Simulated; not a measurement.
**Cs: stress in a strained cell**

Aim: deform Cs (equal xy, yz and zx engineering shear strains of -3 %) and compute stress, forces and field gradients with LAPW, PAW and all-electron datasets made for the crystal.

Method: DFT r²SCAN, scalar-relativistic.

## Step 1: Starting point

Symmetry: Im-3m, No. 229, cubic system. The conventional cell has a = 6.257 Å, b = 6.257 Å, c = 6.257 Å, α = 90.00°, β = 90.00°, γ = 90.00°.

Structure file:

```cif
data_structure
_symmetry_space_group_name_H-M 'P 1'
_symmetry_Int_Tables_number 1
_cell_length_a 5.4187
_cell_length_b 5.4187
_cell_length_c 5.4187
_cell_angle_alpha 109.471
_cell_angle_beta 109.471
_cell_angle_gamma 109.471
_cell_volume 122.48
loop_
_atom_site_label
_atom_site_type_symbol
_atom_site_fract_x
_atom_site_fract_y
_atom_site_fract_z
_atom_site_occupancy
Cs1 Cs 0.00000 0.00000 0.00000 1
```

## Step 2: After the deformation

Space group Im-3m before, R-3m after.

## Step 3: Full-potential LAPW

Contents of input.yaml:

```yaml
crystal:
  lattice:
    - [-3.2223190132, 3.1284650614, 3.1284650614]
    - [3.1284650614, -3.2223190132, 3.1284650614]
    - [3.1284650614, 3.1284650614, -3.2223190132]
  atoms:
    - { symbol: Cs, position: [0.0, 0.0, 0.0] }
kpoints:
  mp_grid: { grid: [9, 9, 9] }
scf:
  occupations: { method: fermi_dirac, width: 0.03 }
hamiltonian:
  xc: r2scan
  pseudopotentials: { kind: all_electron, lapw: { basis_error: 0.001 } }
output:
  forces: true
  stress: true
  eigenvalues: true
```

Standard output, cut to the lines that bear on the results:

```text
LAPW: plane waves up to 3.471 Å⁻¹, error target 1.0e-3 eV per atom; small_component_spin mean_spin; Cs in spheres of 2.628 Å, 19 of its electrons in bands, Dirac shells []
[...]
Pseudopotentials: kind: all_electron
Pseudopotential: Cs, LAPW, valence charge 19, Koelling and Harmon's equation, gaussian nucleus
Functional definition: r2SCAN
[...]
Crystal: 1 atoms, lattice volume = 122.393 Å³
Basis set: ecut = 45.910962581615294 eV, 85 PW (Γ), exchange–correlation at level 3
Bands: 14, of which v1, the nominal top of the filled ones, is band 10 counted from 1 (9 counted from 0)
Symmetry: 12 space group operations
Space group: R-3m (ITA 166), of the structure as read, at distance tolerance 5.0e-5 Å
k-points: 85 of 729
[...]
SCF iter   1: F=—  HF=-211913.209136 eV  |F-HF|=—  |Δ(HF+E_count)|=         —  Δρ=1.15e-3  dr2=4.82e-3  dr2_τ=9.55e-4  ethr=2.54e-5  ⟨swp⟩=4.6  Hψ=8348  notcnv=0
[...]
the basis was enlarged: its passes take 252.3 KiB over the memory plan, 1 of 1 planned eigensolver slots
[...]
SCF iter   8: F=-211913.238614 eV  HF=-211913.238614 eV  |F-HF|=1.18e-7  |Δ(HF+E_count)|=   3.20e-7  Δρ=4.66e-6  dr2=8.51e-8  dr2_τ=3.26e-9  ethr=2.35e-9  ⟨swp⟩=2.9  Hψ=4075  notcnv=0
[...]
SCF converged after 8 iterations
Free energy (F): -211913.238614 eV
[...]
E sigma→0 (E₀):  -211913.237036 eV
Entropy (-TS):   -0.003157 eV (-3.157 meV/atom)
Fermi energy:    3.084409 eV
[...]
--- Forces (eV/Å), atoms counted from 1 ---
  atom   1  Cs    -0.00000000     0.00000000     0.00000000
[...]
--- Stress (GPa, compression-positive) ---
        0.017082       0.045151       0.045151
        0.045151       0.017082       0.045151
        0.045151       0.045151       0.017082
  P = ⅓ Tr σ = 0.0171 GPa (0.171 kbar)
--- Band table (eV; the first three rows and the last of 85) ---
  k-point 0: bands = ["-69.8608", "-69.8603", "-69.8603", "-69.8592", "-69.8592", "-21.7550", "-8.1336", "-8.1336", "-8.1306", "1.3578", "5.7235", "5.8934", "5.8934", "6.7165"]
[...]
```

Wall time 5.5 s (1 thread, shared host).

This run gives: pressure 0.02 GPa; no gap.

## Step 4: PAW on the default files

input.yaml: that of step 3 with these lines changed.

```diff
@@ -13,3 +13,3 @@
   xc: r2scan
-  pseudopotentials: { kind: all_electron, lapw: { basis_error: 0.001 } }
+  pseudopotentials: { kind: paw }
 output:
@@ -18 +18,2 @@
   eigenvalues: true
+  efg: { contact_densities: true }
```

Standard output, cut to the lines that bear on the results:

```text
Cs: output.efg is read without spin–orbit coupling, which moves field gradients at and beside such atoms by some per cent and up to a factor of two; PAW files take it under magnetization.noncollinear and magnetization.spin_orbit
[...]
Pseudopotentials: kind: paw
Pseudopotential: Cs, paw, valence charge 9, recommended cutoff 500 eV (meta_gga)
Functional definition: r2SCAN
[...]
Crystal: 1 atoms, lattice volume = 122.393 Å³
Basis set: ecut = 500 eV, 3079 PW (Γ), exchange–correlation on 160×160×160 points (64 copies of the dense FFT grid, shifted against one another)
Bands: 9, of which v1, the nominal top of the filled ones, is band 5 counted from 1 (4 counted from 0)
Symmetry: 12 space group operations
Space group: R-3m (ITA 166), of the structure as read, at distance tolerance 5.0e-5 Å
k-points: 85 of 729
[...]
SCF converged after 6 iterations
Free energy (F): -5685.927088 eV
[...]
E sigma→0 (E₀):  -5685.925507 eV
Entropy (-TS):   -0.003161 eV (-3.161 meV/atom)
Fermi energy:    2.064037 eV
[...]
--- Forces (eV/Å), atoms counted from 1 ---
  atom   1  Cs    -0.00000000     0.00000000     0.00000000
[...]
--- Stress (GPa, compression-positive) ---
        0.012392       0.045340       0.045340
        0.045340       0.012392       0.045340
        0.045340       0.045340       0.012392
  P = ⅓ Tr σ = 0.0124 GPa (0.124 kbar)
--- PAW observables at the nuclei: V_zz in 10²¹ V/m², potentials from the cell's mean, atoms counted from 1 ---
  atom   1  Cs V_zz =    +0.505688   η = 0.0000   by run symmetry: allowed
            electrostatic potential = -9366.213382 V   contact ρ = 1899513.452381 e/Å³
--- Band table (eV; the first three rows and the last of 85) ---
  k-point 0: bands = ["-22.7712", "-9.1597", "-9.1597", "-9.1568", "0.3398", "4.6990", "4.8692", "4.8692", "5.6912"]
[...]
```

Wall time 13 s (1 thread, shared host).

Result: pressure 0.01 GPa; no gap; Vzz Cs 0.51 (η = 0.00) (10²¹ V/m²).

## Step 5: Datasets made for this crystal

input.yaml: that of step 4 with these lines changed.

```diff
@@ -13,3 +13,3 @@
   xc: r2scan
-  pseudopotentials: { kind: paw }
+  pseudopotentials: { kind: all_electron, datasets: crystal }
 output:
```

Standard output, cut to the lines that bear on the results:

```text
[...]
Cs: output.efg is read without spin–orbit coupling, which moves field gradients at and beside such atoms by some per cent and up to a factor of two; PAW files take it under magnetization.noncollinear and magnetization.spin_orbit
[...]
Pseudopotentials: kind: all_electron
Pseudopotential: Cs, paw, valence charge 19, recommended cutoff 300 eV (normal), Koelling and Harmon's equation, gaussian nucleus
Functional definition: r2SCAN
[...]
Crystal: 1 atoms, lattice volume = 122.393 Å³
Basis set: ecut = 300 eV, 1451 PW (Γ), exchange–correlation on 135×135×135 points (27 copies of the dense FFT grid, shifted against one another)
Bands: 14, of which v1, the nominal top of the filled ones, is band 10 counted from 1 (9 counted from 0)
Symmetry: 12 space group operations
Space group: R-3m (ITA 166), of the structure as read, at distance tolerance 5.0e-5 Å
k-points: 85 of 729
[...]
In the spheres:  the bands' charges fall short by 4.4e-5 e at most (sound up to 1e-3)
Fermi energy:    3.086457 eV
[...]
  The terms above E_closure are by the made datasets' own strengths, without shells solved beside the bands.
--- Forces (eV/Å), atoms counted from 1 ---
  atom   1  Cs     0.00000000    -0.00000000    -0.00000000
[...]
--- Stress (GPa, compression-positive) ---
        0.012851       0.045231       0.045231
        0.045231       0.012851       0.045231
        0.045231       0.045231       0.012851
  P = ⅓ Tr σ = 0.0129 GPa (0.129 kbar)
--- PAW observables at the nuclei: V_zz in 10²¹ V/m², potentials from the cell's mean, atoms counted from 1 ---
  atom   1  Cs V_zz =    +0.511487   η = 0.0000   by run symmetry: allowed
            electrostatic potential = -9366.746523 V   contact ρ = 1897035.756498 e/Å³
--- Band table (eV; the first three rows and the last of 85) ---
  k-point 0: bands = ["-69.8615", "-69.8610", "-69.8610", "-69.8600", "-69.8600", "-21.7555", "-8.1343", "-8.1343", "-8.1314", "1.3616", "5.7214", "5.8916"]
[...]
```

It took 59 s on 1 thread, shared host.

In short: pressure 0.01 GPa; no gap; Vzz Cs 0.51 (η = 0.00) (10²¹ V/m²).

## Step 6: Side by side

Stress (GPa, compression positive):

```csv
method,xx,yy,zz,yz,xz,xy
LAPW,0.02,0.02,0.02,0.05,0.05,0.05
PAW,0.01,0.01,0.01,0.05,0.05,0.05
crystal datasets,0.01,0.01,0.01,0.05,0.05,0.05
```

| method | pressure (GPa) | Vzz Cs (10²¹ V/m²) | SCF cycles, all passes | time |
| --- | --- | --- | --- | --- |
| LAPW | 0.02 | – | 8 | 5.5 s |
| PAW | 0.01 | 0.51 | 6 | 13 s |
| crystal datasets | 0.01 | 0.51 | 16 | 59 s |

## Step 7: What came out

```
                                 quantity                                           value
                                 pressure  LAPW 0.02, PAW 0.01, crystal datasets 0.01 GPa
largest shear or deviatoric stress (LAPW)                                        0.05 GPa
```

In words: The largest part of the stress beyond the pressure is 0.05 GPa in size. No run of the undeformed cell stands beside it, so the pressure holds what the given cell had before the change. PAW: stress within 0.01 GPa of LAPW. Crystal datasets: stress within 0.01 GPa of LAPW. Spin-orbit coupling is left out, though the cell holds Cs; in elements this heavy it can shift bands and gaps by tenths of an eV.
